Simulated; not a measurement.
# CuO2: one candidate structure, part 3 of 3

Where does CuO2 go from the start given, structure listed in a database for this formula (Cmcm, No. 63)?

DFT r2SCAN, scalar-relativistic, plane waves, PAW. Earlier steps stand in the parts before.

## 4. The relaxation

input.yaml

```yaml
crystal:
  lattice:
    - [1.3726848498, -5.1078519548, 0.0]
    - [1.3726848498, 5.1078519548, 0.0]
    - [0.0, 0.0, 4.4263719899]
  atoms:
    - { symbol: Cu, position: [0.8372431304, 0.1627568696, 0.25], spin: 0.23 }
    - { symbol: Cu, position: [0.1627568696, 0.8372431304, 0.75], spin: 0.23 }
    - { symbol: O, position: [0.4539693623, 0.5460306377, 0.25], spin: 0.41 }
    - { symbol: O, position: [0.5460306377, 0.4539693623, 0.75], spin: 0.41 }
    - { symbol: O, position: [0.2167942432, 0.7832057568, 0.25], spin: 0.41 }
    - { symbol: O, position: [0.7832057568, 0.2167942432, 0.75], spin: 0.41 }
basis:
  ecutwfc: 500
kpoints:
  mp_grid: { grid: [14, 14, 8] }
hamiltonian:
  xc: r2scan
scf:
  occupations: { method: gaussian, width: 0.1 }
output:
  forces: true
  stress: true
  eigenvalues: true
  populations: true
magnetization:
  spin_polarized: true
relax:
  adjacent_minimum: "off"
  f_tol: 0.01
  max_steps: 80
  cell: { stress_tol: 0.05 }
```

Launch:

```console
> dft run input.yaml --threads 1 --pin off --max-ram 3072MiB --backend cpu --events-out ev --progress --plain --runs-dir out
```

What it wrote:

```text
Warning: RAYON_NUM_THREADS=1 ignored (pool sized by the plan → 1); use --threads N
Engine: dft, aarch64-unknown-linux-gnu
Pseudopotentials: kind: paw
Pseudopotential: Cu, paw, valence charge 19, recommended cutoff 500 eV (meta_gga), Cu.paw
Pseudopotential: O, paw, valence charge 6, recommended cutoff 500 eV (meta_gga), O.paw
Functional definition: r2SCAN
  parameter k0 = 0.174
  parameter k1 = 0.065
  parameter a1 = 4.9479
  exchange = r2scan_x(k0 = k0, k1 = k1, a1 = a1)
  correlation = r2scan_c
Crystal: 6 atoms, lattice volume = 62.071 Å³
Basis set: ecut = 500 eV, 1567 PW (Γ), exchange–correlation on 160×160×144 points (64 copies of the dense FFT grid, shifted against one another)
Bands: 39, of which v1, the nominal top of the filled ones, is band 31 counted from 1 (30 counted from 0)
Symmetry: 8 space group operations
Space group: Cmcm (ITA 63), of the structure as read, at distance tolerance 4.0e-5 Å
Magnetic group: BNS 63.457 (UNI 555), of the structure as read, at distance tolerance 4.0e-5 Å
k-points: 285 of 1568
Non-local potential: Cu, projectors of the file, l = 0: 3, l = 1: 2, l = 2: 3, l = 3: 1
Non-local potential: O, projectors of the file, l = 0: 2, l = 1: 2, l = 2: 1
PAW form: soft (Blöchl's): semilocal exchange-correlation on the pseudo side does not see the compensation charge
PAW frozen core: Cu, regenerated for the run's functional (the file was generated under x = pbe(κ = 0.804, μ = 0.2195149727645171), c = pbe(β = 0.06672455060314922))
PAW frozen core: O, regenerated for the run's functional (the file was generated under x = pbe(κ = 0.804, μ = 0.2195149727645171), c = pbe(β = 0.06672455060314922))
PAW one-centre angular grid: Cu, 590 points (default); XC on 160 Gauss nodes
PAW one-centre angular grid: O, 302 points (default); XC on 160 Gauss nodes
Initial density: superposition of atomic densities (chi_scale 0.1, normalization cell, long waves kept (reshape's long-wave potential 0.20 eV rms))
Starting moments: Σ|m| = 2.1 μB on 6 of 6 sites
Initial wavefunctions: pseudopotential atomic-orbital guess
Functional: x = r2scan, c = r2scan; τ floored in thin density (d = 2e-4 eV/Å³)
SCF iter   1: F=—  HF=-15526.558616 eV  |F-HF|=—  |Δ(HF+E_count)|=         —  Δρ=7.20e-2 (↑5.78e-2 ↓7.20e-2)  dr2=1.23e1  dr2_τ=1.38e-1  dr2_m=3.69e-1  M=0.679 μB ∫|m|=0.796 μB  β_m=0.30  ethr=3.10e-3  ⟨swp⟩=5.2  Hψ=78992  notcnv=0  defer=40
preconditioner: auto → Kerker (q_TF=auto, 2.728 Å⁻¹)  [metal: Δε(μ)=0.006 eV  Ē_g=14.204 eV  σ=0.100 eV  W_gap=0.03  n_scr=14 (ndim 8)  ℏωp=32.0 eV  f_vac=0.053  D(μ)=2.73/eV (n_scr^D=22)]
spin=Collinear: Kerker preconditioning applied to the charge; magnetization (m = ρ↑ − ρ↓) channel mixes plain (no charge-response kernel on spin).
SCF iter   2: F=—  HF=-15526.421829 eV  |F-HF|=—  |Δ(HF+E_count)|=   1.37e-1  Δρ=5.14e-2 (↑5.14e-2 ↓4.68e-2)  dr2=3.20e0  dr2_τ=1.72e-1  dr2_m=9.60e-2  M=1.240 μB ∫|m|=1.307 μB  β_m=0.30  ethr=3.10e-3  ⟨swp⟩=2.7  Hψ=40741  notcnv=0  defer=1048  κ⁻¹=1.0e0(r=1)
SCF iter   3: F=—  HF=-15526.561819 eV  |F-HF|=—  |Δ(HF+E_count)|=   1.40e-1  Δρ=2.33e-2 (↑2.33e-2 ↓2.18e-2)  dr2=3.99e-1  dr2_τ=2.39e-2  dr2_m=5.00e-2  M=1.306 μB ∫|m|=1.373 μB  β_m=0.30  ethr=3.10e-3  ⟨swp⟩=3.0  Hψ=39116  notcnv=0  defer=1005  κ⁻¹=3.4e-3(r=2)
SCF iter   4: F=—  HF=-15526.980615 eV  |F-HF|=—  |Δ(HF+E_count)|=   4.19e-1  Δρ=1.78e-2 (↑1.63e-2 ↓1.78e-2)  dr2=3.06e-1  dr2_τ=2.92e-3  dr2_m=4.75e-2  M=1.413 μB ∫|m|=1.485 μB  β_m=0.30  ethr=6.44e-4  ⟨swp⟩=2.0  Hψ=37556  notcnv=0  defer=974  κ⁻¹=3.2e-3(r=3)
SCF iter   5: F=—  HF=-15527.028676 eV  |F-HF|=—  |Δ(HF+E_count)|=   4.81e-2  Δρ=1.37e-2 (↑1.25e-2 ↓1.37e-2)  dr2=1.62e-1  dr2_τ=1.92e-3  dr2_m=4.81e-2  M=1.509 μB ∫|m|=1.584 μB  β_m=1.00  ethr=4.93e-4  ⟨swp⟩=2.0  Hψ=37728  notcnv=0  defer=1010  κ⁻¹=3.6e-5(r=4)
SCF iter   6: F=—  HF=-15527.035517 eV  |F-HF|=—  |Δ(HF+E_count)|=   6.84e-3  Δρ=7.41e-3 (↑6.87e-3 ↓7.41e-3)  dr2=1.71e-2  dr2_τ=1.94e-3  dr2_m=2.32e-2  M=1.714 μB ∫|m|=1.800 μB  β_m=1.00  ethr=2.61e-4  ⟨swp⟩=2.4  Hψ=37506  notcnv=0  defer=1026  κ⁻¹=7.2e-6(r=5)
SCF iter   7: F=—  HF=-15527.067068 eV  |F-HF|=—  |Δ(HF+E_count)|=   3.16e-2  Δρ=7.06e-3 (↑7.06e-3 ↓6.73e-3)  dr2=2.52e-2  dr2_τ=1.32e-3  dr2_m=2.13e-2  M=1.926 μB ∫|m|=2.021 μB  β_m=1.00  ethr=2.77e-5  ⟨swp⟩=2.0  Hψ=40389  notcnv=0  defer=1031  κ⁻¹=3.7e-6(r=6)
SCF iter   8: F=—  HF=-15527.091883 eV  |F-HF|=—  |Δ(HF+E_count)|=   2.48e-2  Δρ=5.44e-3 (↑4.23e-3 ↓5.44e-3)  dr2=3.59e-2  dr2_τ=3.92e-4  dr2_m=5.30e-3  M=1.997 μB ∫|m|=2.112 μB  β_m=1.00  ethr=2.77e-5  ⟨swp⟩=2.0  Hψ=35086  notcnv=0  defer=1031  κ⁻¹=1.1e-6(r=7)
SCF iter   9: F=—  HF=-15527.111392 eV  |F-HF|=—  |Δ(HF+E_count)|=   1.95e-2  Δρ=4.43e-3 (↑3.23e-3 ↓4.43e-3)  dr2=3.62e-2  dr2_τ=1.12e-4  dr2_m=7.49e-4  M=2.000 μB ∫|m|=2.132 μB  β_m=1.20  ethr=2.77e-5  ⟨swp⟩=1.9  Hψ=27826  notcnv=0  defer=1031
Mixer restart at iter 9: flushing history
spin-set hold released at iteration 9 (site moments contracting): the magnetisation degrees of freedom join the quasi-Newton model from the next iteration; the mixer history was flushed
SCF iter  10: F=—  HF=-15527.123843 eV  |F-HF|=—  |Δ(HF+E_count)|=   1.25e-2  Δρ=1.71e-3 (↑1.71e-3 ↓1.24e-3)  dr2=6.26e-3  dr2_τ=8.25e-5  dr2_m=7.77e-5  M=2.000 μB ∫|m|=2.143 μB  β_m=1.20  ethr=2.77e-5  ⟨swp⟩=2.4  Hψ=30380  notcnv=0  defer=1031  κ⁻¹=1.0e0(r=1)
SCF iter  11: F=—  HF=-15527.134929 eV  |F-HF|=—  |Δ(HF+E_count)|=   1.11e-2  Δρ=1.77e-3 (↑1.17e-3 ↓1.77e-3)  dr2=6.13e-3  dr2_τ=1.93e-5  dr2_m=8.41e-5  M=2.000 μB ∫|m|=2.150 μB  β_m=1.20  ethr=1.01e-5  ⟨swp⟩=2.2  Hψ=32073  notcnv=0  defer=1029  κ⁻¹=5.3e-2(r=2)
SCF iter  12: F=—  HF=-15527.139659 eV  |F-HF|=—  |Δ(HF+E_count)|=   4.73e-3  Δρ=9.26e-4 (↑7.82e-4 ↓9.26e-4)  dr2=2.76e-3  dr2_τ=1.26e-5  dr2_m=1.21e-5  M=2.000 μB ∫|m|=2.155 μB  β_m=1.20  ethr=9.89e-6  ⟨swp⟩=1.4  Hψ=21935  notcnv=0  defer=1029  κ⁻¹=1.2e-2(r=3)
SCF iter  13: F=—  HF=-15527.140202 eV  |F-HF|=—  |Δ(HF+E_count)|=   5.43e-4  Δρ=1.05e-3 (↑8.04e-4 ↓1.05e-3)  dr2=1.29e-3  dr2_τ=7.68e-6  dr2_m=1.93e-5  M=2.000 μB ∫|m|=2.166 μB  β_m=1.20  ethr=4.45e-6  ⟨swp⟩=2.0  Hψ=39829  notcnv=0  defer=1029  κ⁻¹=8.2e-4(r=4)
SCF iter  14: F=—  HF=-15527.140699 eV  |F-HF|=—  |Δ(HF+E_count)|=   4.97e-4  Δρ=9.56e-4 (↑6.54e-4 ↓9.56e-4)  dr2=9.33e-4  dr2_τ=3.89e-6  dr2_m=1.97e-5  M=2.000 μB ∫|m|=2.165 μB  β_m=1.20  ethr=2.08e-6  ⟨swp⟩=1.0  Hψ=21949  notcnv=0  defer=1052  κ⁻¹=7.9e-4(r=5)
SCF iter  15: F=—  HF=-15527.141875 eV  |F-HF|=—  |Δ(HF+E_count)|=   1.18e-3  Δρ=5.09e-4 (↑3.70e-4 ↓5.09e-4)  dr2=3.10e-4  dr2_τ=1.72e-6  dr2_m=4.20e-6  M=2.000 μB ∫|m|=2.163 μB  β_m=1.20  ethr=1.51e-6  ⟨swp⟩=2.0  Hψ=35645  notcnv=0  defer=1052  κ⁻¹=2.0e-4(r=6)
SCF iter  16: F=—  HF=-15527.141627 eV  |F-HF|=—  |Δ(HF+E_count)|=   2.48e-4  Δρ=4.16e-4 (↑2.94e-4 ↓4.16e-4)  dr2=1.85e-4  dr2_τ=1.21e-6  dr2_m=3.42e-6  M=2.000 μB ∫|m|=2.159 μB  β_m=1.20  ethr=4.99e-7  ⟨swp⟩=2.0  Hψ=38815  notcnv=0  defer=1059  κ⁻¹=1.2e-4(r=7)
SCF iter  17: F=—  HF=-15527.142018 eV  |F-HF|=—  |Δ(HF+E_count)|=   3.91e-4  Δρ=1.86e-4 (↑1.41e-4 ↓1.86e-4)  dr2=3.69e-5  dr2_τ=1.82e-7  dr2_m=4.54e-7  M=2.000 μB ∫|m|=2.161 μB  β_m=1.20  ethr=2.99e-7  ⟨swp⟩=2.0  Hψ=36771  notcnv=0  defer=1059  κ⁻¹=7.2e-5(r=8)
SCF iter  18: F=—  HF=-15527.142007 eV  |F-HF|=—  |Δ(HF+E_count)|=   1.07e-5  Δρ=4.91e-5 (↑3.79e-5 ↓4.91e-5)  dr2=2.46e-6  dr2_τ=2.69e-8  dr2_m=1.16e-7  M=2.000 μB ∫|m|=2.162 μB  β_m=1.20  ethr=5.95e-8  ⟨swp⟩=2.0  Hψ=36482  notcnv=0  defer=1059  κ⁻¹=5.2e-5(r=8)
SCF iter  19: F=—  HF=-15527.142034 eV  |F-HF|=—  |Δ(HF+E_count)|=   2.69e-5  Δρ=2.87e-5 (↑2.56e-5 ↓2.87e-5)  dr2=1.22e-6  dr2_τ=1.04e-8  dr2_m=3.16e-8  M=2.000 μB ∫|m|=2.162 μB  β_m=1.20  ethr=3.97e-9  ⟨swp⟩=2.0  Hψ=38743  notcnv=0  defer=1059  κ⁻¹=2.6e-5(r=8)
SCF iter  20: F=—  HF=-15527.142035 eV  |F-HF|=—  |Δ(HF+E_count)|=   8.96e-7  Δρ=1.47e-5 (↑1.09e-5 ↓1.47e-5)  dr2=2.04e-7  dr2_τ=2.86e-9  dr2_m=8.32e-9  M=2.000 μB ∫|m|=2.161 μB  β_m=1.20  ethr=1.97e-9  ⟨swp⟩=2.2  Hψ=38855  notcnv=0  defer=1063  κ⁻¹=6.1e-6(r=8)
SCF iter  21: F=—  HF=-15527.142035 eV  |F-HF|=—  |Δ(HF+E_count)|=   5.81e-8  Δρ=8.95e-6 (↑6.65e-6 ↓8.95e-6)  dr2=6.68e-8  dr2_τ=1.83e-9  dr2_m=2.40e-9  M=2.000 μB ∫|m|=2.161 μB  β_m=1.20  ethr=1.61e-10  ⟨swp⟩=9.5  Hψ=90876  notcnv=0  κ⁻¹=1.2e-5(r=8)
SCF iter  22: F=-15527.142037 eV  HF=-15527.142037 eV  |F-HF|=1.77e-9  |Δ(HF+E_count)|=   2.31e-6  Δρ=3.73e-6 (↑3.13e-6 ↓3.73e-6)  dr2=1.15e-8  dr2_τ=3.26e-10  dr2_m=6.90e-10  M=2.000 μB ∫|m|=2.161 μB  ethr=1.08e-10  ⟨swp⟩=5.1  Hψ=87747  notcnv=0
SCF 1 converged in 22 iterations: F = -15527.142037 eV  dr2 = 1.15e-8
relax step   1: F+E_penalty+E_count = -15527.14203742 eV  Δ(F+E_penalty+E_count) = +0.000e0 eV  max|allowed force component| = 3.794e-2 eV/Å  Δτ_max = 0.0000 Å  P = +0.014 GPa  Ω = 62.071 Å³  (22 SCF iters, dr2 threshold 1.00e-7 eV, accepted)
[... 16 lines left out ...]
relax step   2: F+E_penalty+E_count = -15527.14245966 eV  Δ(F+E_penalty+E_count) = -4.222e-4 eV  max|allowed force component| = 1.051e-2 eV/Å  Δτ_max = 0.0060 Å  P = +0.069 GPa  Ω = 61.951 Å³  energy of the carried Pulay correction = +1.001e-4 eV  (8 SCF iters, dr2 threshold 1.32e-7 eV, accepted)
[... 13 lines left out ...]
relax step   3: F+E_penalty+E_count = -15527.14251088 eV  Δ(F+E_penalty+E_count) = -5.122e-5 eV  max|allowed force component| = 3.517e-3 eV/Å  Δτ_max = 0.0024 Å  P = +0.028 GPa  Ω = 61.951 Å³  energy of the carried Pulay correction = +9.933e-5 eV  (8 SCF iters, dr2 threshold 6.77e-8 eV, accepted)
[... 11 lines left out ...]
relax step   4: F+E_penalty+E_count = -15527.14250848 eV  Δ(F+E_penalty+E_count) = +2.399e-6 eV  max|allowed force component| = 1.852e-3 eV/Å  Δτ_max = 0.0002 Å  P = +0.001 GPa  Ω = 61.959 Å³  energy of the carried Pulay correction = +9.292e-5 eV  (6 SCF iters, dr2 threshold 7.85e-9 eV, accepted)
[... 13 lines left out ...]
relax step   5: F+E_penalty+E_count = -15527.14243358 eV  Δ(F+E_penalty+E_count) = +7.490e-5 eV  max|allowed force component| = 1.885e-3 eV/Å  Δτ_max = 0.0000 Å  P = +0.001 GPa  Ω = 61.959 Å³  stress off target by 2.90e-2 GPa  SCF on the basis re-selected at this cell (its energy is not comparable with the rows above)  (8 SCF iters)
basis re-selected at this cell: Δ(F+E_penalty+E_count) = +7.490e-5 eV, ΔP = +0.001 GPa vs the last step (what re-selecting the basis moved, of the pressure what is left beyond the Pulay correction that the steps carried, after the strain that the cell walked since its last selection, with what the two solves' SCF thresholds leave and, on support functions, any second-order correction that the steps lacked; it is no measure of the basis error at this ecutwfc). This SCF's stress stands 2.90e-2 GPa from its target on what of the cell is left free (relax.cell.stress_tol is 5.00e-2 GPa) and its largest allowed force component is 1.88e-3 eV/Å (relax.f_tol is 1.00e-2 eV/Å): within both
SCF converged after 8 iterations
Stability not checked: this state was not tested for a lower state beside it, because the mixer in use, unlike msr1, does not test its closes by its own steps (another_mixer; see scf.mixing.algorithm and scf.lower_state_search)
Magnetization: 2.0000 μB (32.0000 up, 30.0000 down)
Absolute magnetization: 2.1642 μB (∫|ρ↑−ρ↓|, with the PAW one-centre terms)
Spin contamination: 0.0225 ħ² per cell (⟨S²⟩ above its minimum at these occupations)
Per-site moments (μB) at R_I (Å): [(0.20349370728544283, 0.75021910132175), (0.2034937072854426, 0.75021910132175), (0.4413492856764528, 0.75021910132175), (0.441349285676453, 0.75021910132175), (0.30398877723981754, 0.7608208465857998), (0.3039887772398173, 0.7608208465857998)]
Free energy (F): -15527.142434 eV
Harris-Foulkes:  -15527.142434 eV  (|F-HF|=1.82e-11)
Internal energy: -15527.134874 eV  (E = F + TS)
E sigma→0 (E₀):  -15527.138654 eV
Entropy (-TS):   -0.007559 eV (-1.260 meV/atom)
Fermi energy:    7.530897 eV
--- Per-component energies (eV) ---
  E_band       = -1168.922761
  E_kinetic    = 1282.436390
  E_local      = -12075.311788  (includes V_loc(G=0)·N_el)
  E_nonlocal   = 950.433408
  E_hartree    = 5178.985899
  E_xc         = -457.426652
  E_vxc        = -666.675588  (∫ρ·V_xc dr)
  E_paw        = -3959.758570  (= ΣΔE_a)
  E_vpaw       = -1062.622209  (= ΣTr[D̂ρ^β])
  E_aug_tail   = 0.004111  (compensation charges beyond the density's cutoff)
  E_vtau       = 44.841081  (kinetic-family band-sum trace: ∫τ·v_τ [+ j·A + Jᵃ·Aᵃ] dr)
  E_ewald      = -6445.767694
  E_core_change = -0.729980  (= ΣΔE_core)
  E_smearing   = -0.007559  (= −TS)
  E_closure    = 0.000000  (closes the sum)
  Σ components = -15527.142434   (vs F -15527.142434, Δ=0.00e0)
--- Forces (eV/Å), atoms counted from 1 ---
  atom   1  Cu     0.00000000     0.00041177     0.00000000
  atom   2  Cu     0.00000000    -0.00041177     0.00000000
  atom   3  O      0.00000000    -0.00060237     0.00000000
  atom   4  O      0.00000000     0.00060237     0.00000000
  atom   5  O      0.00000000     0.00188475     0.00000000
  atom   6  O      0.00000000    -0.00188475     0.00000000
  max |Σ_I F_I| component: 0.00e0 eV/Å
--- Stress (GPa, compression-positive) ---
        0.019678       0.000000       0.000000
        0.000000       0.013708       0.000000
        0.000000       0.000000      -0.029039
  P = ⅓ Tr σ = 0.0014 GPa (0.014 kbar)
--- Band table (eV; the first three rows and the last of 570) ---
  k-point 0 ↑: bands = ["-110.2193", "-110.2190", "-66.2484", "-66.2475", "-66.1452", "-66.1431", "-65.5595", "-65.5564", "-13.2837", "-11.8973", "-11.6940", "-10.8789", "0.6428", "0.8940", "0.9985", "1.3842", "1.4979", "2.1999", "3.6392", "3.8482", "4.1547", "4.3051", "4.5021", "4.8343", "5.0470", "5.5327", "5.8446", "5.8728", "5.9835", "6.3448", "6.5077", "6.5087", "8.8564", "9.0696", "14.3372", "18.8384", "19.2328", "19.5830", "20.4703"]
[... 3 lines left out ...]
--- Relaxed structure (4 steps of the walk, 4 accepted, 1 SCFs on fresh bases) ---
  F+E_penalty+E_count = -15527.14243358 eV   max|allowed force component| = 1.885e-3 eV/Å   (the final SCF, on the basis selected at the relaxed cell)
  cell:  # Å, volume = 61.9591 Å³
    - [1.3733499946561376, -5.105482144477514, 0.0]
    - [1.3733499946561376, 5.105482144477514, 0.0]
    - [0.0, 0.0, 4.418320966383201]
  atoms:
    - { symbol: Cu, position: [0.8379176074204959, 0.16208239257950402, 0.25] }
    - { symbol: Cu, position: [0.16208239257950402, 0.8379176074204959, 0.75] }
    - { symbol: O, position: [0.45468619413223466, 0.5453138058677653, 0.25] }
    - { symbol: O, position: [0.5453138058677653, 0.45468619413223466, 0.75] }
    - { symbol: O, position: [0.21734451810480176, 0.7826554818951983, 0.25] }
    - { symbol: O, position: [0.7826554818951983, 0.21734451810480176, 0.75] }
--- Löwdin populations: 6 sites ---
  site symbol       q [e]    m [muB]
     0     Cu     17.5609     0.1436
     1     Cu     17.5609     0.1436
     2      O      6.5438     0.5131
     3      O      6.5438     0.5131
     4      O      6.7277     0.3518
     5      O      6.7277     0.3518
  spilling = 0.005405 (of n_electrons = 62.000000)
```

Wall time 30 min (1 thread of Arm Neoverse N1, shared host); peak memory 1.5 GiB.

Relaxation path:

```csv
step,energy from step 1 (eV/cell),largest force component (eV/Å),pressure (GPa),volume (Å³)
1,0.0000,0.0379,0.01,62.07
2,-0.0004,0.0105,0.07,61.95
3,-0.0005,0.0035,0.03,61.95
4,-0.0005,0.0019,0.00,61.96
5,-0.0004,0.0019,0.00,61.96
```

Step 1 is the start. Step 5 repeats the geometry before it on a plane-wave basis chosen anew for that cell, so its energy need not be comparable with the rows above.

Lengths and angles in the start's conventional setting:

|  | before | after | change |
| --- | --- | --- | --- |
| a (Å) | 2.745 | 2.747 | 0.0 % |
| b (Å) | 10.216 | 10.211 | 0.0 % |
| c (Å) | 4.426 | 4.418 | -0.2 % |
| volume (Å³/atom) | 10.35 | 10.33 | -0.2 % |
| shortest distance (Å) | 1.818 | 1.819 | 0.0 % |
| space group (0.01 Å) | Cmcm | Cmcm | same |

Forces and stress were held to the start's 8 operations: a distortion of lower symmetry was not tested.

Site by site:

```tsv
atom	moment in the atom's sphere (μB)	Löwdin electrons
Cu1	0.20	17.56
Cu2	0.20	17.56
O3	0.44	6.54
O4	0.44	6.54
O5	0.30	6.73
O6	0.30	6.73
```

The Löwdin counts miss 0.34 of the 62 electrons, which the atomic orbitals do not span, so they are no charges.

## 5. Results

What follows sums up all 3 parts. Changes of volume or cell count from the first structure of part 1.

Formation energies count from the elements, computed with the same settings in runs not shown here.

| quantity | value |
| --- | --- |
| cell (conventional) | a = 2.747 Å, b = 10.211 Å, c = 4.418 Å, α = 90.00°, β = 90.00°, γ = 90.00° |
| space group | Cmcm (No. 63) |
| volume | 10.33 Å³/atom |
| gap on the mesh | none (metal) |
| formation energy from the elements | -0.122 eV/atom |
| largest moment | 0.44 μB |

**Reading.** The space group stayed Cmcm, and from the first guess the volume went from 10.66 to 10.33 Å³/atom. With -0.12 eV/atom it lies under the elements, which doesn't yet make it stable against other compounds of them. The magnetic state reached may not be the lowest one. 
